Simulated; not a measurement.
# Cr3C2: one candidate structure

Aim: relax Cr3C2 from this start, structure listed in a database for this formula (Cmcm, No. 63), and see where it ends.

Program: an electronic-structure code. Level of theory: DFT PBE, scalar-relativistic, plane waves, PAW. These are calculated values, not measurements.

### 1 The starting structure

The structure is orthorhombic, space group Cmcm (No. 63). Conventional cell: a = 2.811 Å, b = 9.183 Å, c = 6.842 Å, α = 90.00°, β = 90.00°, γ = 90.00°. Cr (site symmetry m2m) has 4 C at 1.94 Å as nearest neighbours. Around Cr (site symmetry m) lie 4 C at 1.98 to 2.13 Å. Around C (site symmetry m2m) lie 6 Cr at 1.94 to 2.13 Å. Around C (site symmetry 2/m) lie 6 Cr at 1.94 to 1.98 Å.

As a file:

```
CELL_PARAMETERS angstrom
1.40527 -4.59139 0.00000
1.40527 4.59139 0.00000
0.00000 0.00000 6.84214
ATOMIC_POSITIONS crystal
Cr 0.59917 0.40083 0.75000
Cr 0.85687 0.14313 0.92950
Cr 0.40083 0.59917 0.25000
Cr 0.14313 0.85687 0.07050
Cr 0.85687 0.14313 0.57050
Cr 0.14313 0.85687 0.42950
C 0.24417 0.75583 0.75000
C 0.75583 0.24417 0.25000
C 0.50000 0.50000 0.00000
C 0.50000 0.50000 0.50000
```

### 2 A first look at the start

File input.yaml:

```yaml
crystal:
  lattice:
    - [1.405272605, -4.5913918, 0.0]
    - [1.405272605, 4.5913918, 0.0]
    - [0.0, 0.0, 6.84213668]
  atoms:
    - { symbol: Cr, position: [0.59916855, 0.40083145, 0.75], spin: 3.0 }
    - { symbol: Cr, position: [0.85687167, 0.14312833, 0.92950338], spin: 3.0 }
    - { symbol: Cr, position: [0.40083145, 0.59916855, 0.25], spin: 3.0 }
    - { symbol: Cr, position: [0.14312833, 0.85687167, 0.07049662], spin: 3.0 }
    - { symbol: Cr, position: [0.85687167, 0.14312833, 0.57049662], spin: 3.0 }
    - { symbol: Cr, position: [0.14312833, 0.85687167, 0.42950338], spin: 3.0 }
    - { symbol: C, position: [0.24416595, 0.75583405, 0.75] }
    - { symbol: C, position: [0.75583405, 0.24416595, 0.25] }
    - { symbol: C, position: [0.5, 0.5, 0.0] }
    - { symbol: C, position: [0.5, 0.5, 0.5] }
basis:
  ecutwfc: 420
kpoints:
  mp_grid: { grid: [6, 6, 4] }
hamiltonian:
  xc: pbe
scf:
  occupations: { method: gaussian, width: 0.1 }
  lower_state_search: "off"
output:
  forces: true
  stress: true
  eigenvalues: true
  populations: true
magnetization:
  spin_polarized: true
```

Run with:

```sh
$ dft run input.yaml --threads 4 --pin off --max-ram 10240MiB --backend cpu --events-out ev --progress --plain --runs-dir out
```

The program printed (excerpt; [...] marks lines left out):

```text
[...]
SCF converged after 18 iterations
Magnetization: 0.0000 μB (50.0000 up, 50.0000 down)
Absolute magnetization: 0.0000 μB (∫|ρ↑−ρ↓|, with the PAW one-centre terms)
Spin contamination: 0.0000 ħ² per cell (⟨S²⟩ above its minimum at these occupations)
[...]
Free energy (F): -21271.133523 eV
[...]
E sigma→0 (E₀):  -21271.116661 eV
Entropy (-TS):   -0.033724 eV (-3.372 meV/atom)
Fermi energy:    19.089220 eV
[...]
--- Forces (eV/Å), atoms counted from 1 ---
  atom   1  Cr     0.00000000     0.21102870    -0.00000000
  atom   2  Cr     0.00000000    -0.05098428     0.01716323
  atom   3  Cr    -0.00000000    -0.21102870     0.00000000
[...]
  atom   8  C     -0.00000000     0.23838484     0.00000000
[...]
--- Stress (GPa, compression-positive) ---
        3.329490       0.000000       0.000000
        0.000000       4.272700      -0.000000
        0.000000      -0.000000       4.949341
  P = ⅓ Tr σ = 4.1838 GPa (41.838 kbar)
--- Band table (eV; the first three rows and the last of 78) ---
[...]
--- Löwdin populations: 10 sites ---
  site symbol       q [e]    m [muB]
     0     Cr     13.5054    -0.0000
     1     Cr     13.5072     0.0000
     2     Cr     13.5054    -0.0000
     3     Cr     13.5072     0.0000
     4     Cr     13.5072     0.0000
     5     Cr     13.5072     0.0000
     6      C      4.6439    -0.0000
     7      C      4.6439    -0.0000
     8      C      4.6299    -0.0000
     9      C      4.6299    -0.0000
  spilling = 0.004127 (of n_electrons = 100.000000)
```

Run time: 7.9 s. Hardware: 4 threads of Intel Xeon 6975P-C (Granite Rapids), shared host; peak memory 0.74 GiB.

Per atom:

```
atom  Löwdin electrons
 Cr1             13.51
 Cr2             13.51
 Cr3             13.51
 Cr4             13.51
 Cr5             13.51
 Cr6             13.51
  C7              4.64
  C8              4.64
  C9              4.63
 C10              4.63
```

The Löwdin counts miss 0.41 of the 100 electrons, which the atomic orbitals do not span, so they are no charges.

The probe gives pressure 4.2 GPa, largest force 0.24 eV/Å, gap on this mesh none (metal). With stress or forces this large, a rough relaxation on a coarse mesh goes ahead of the careful one.

(Part 1 of 4 ends here.)
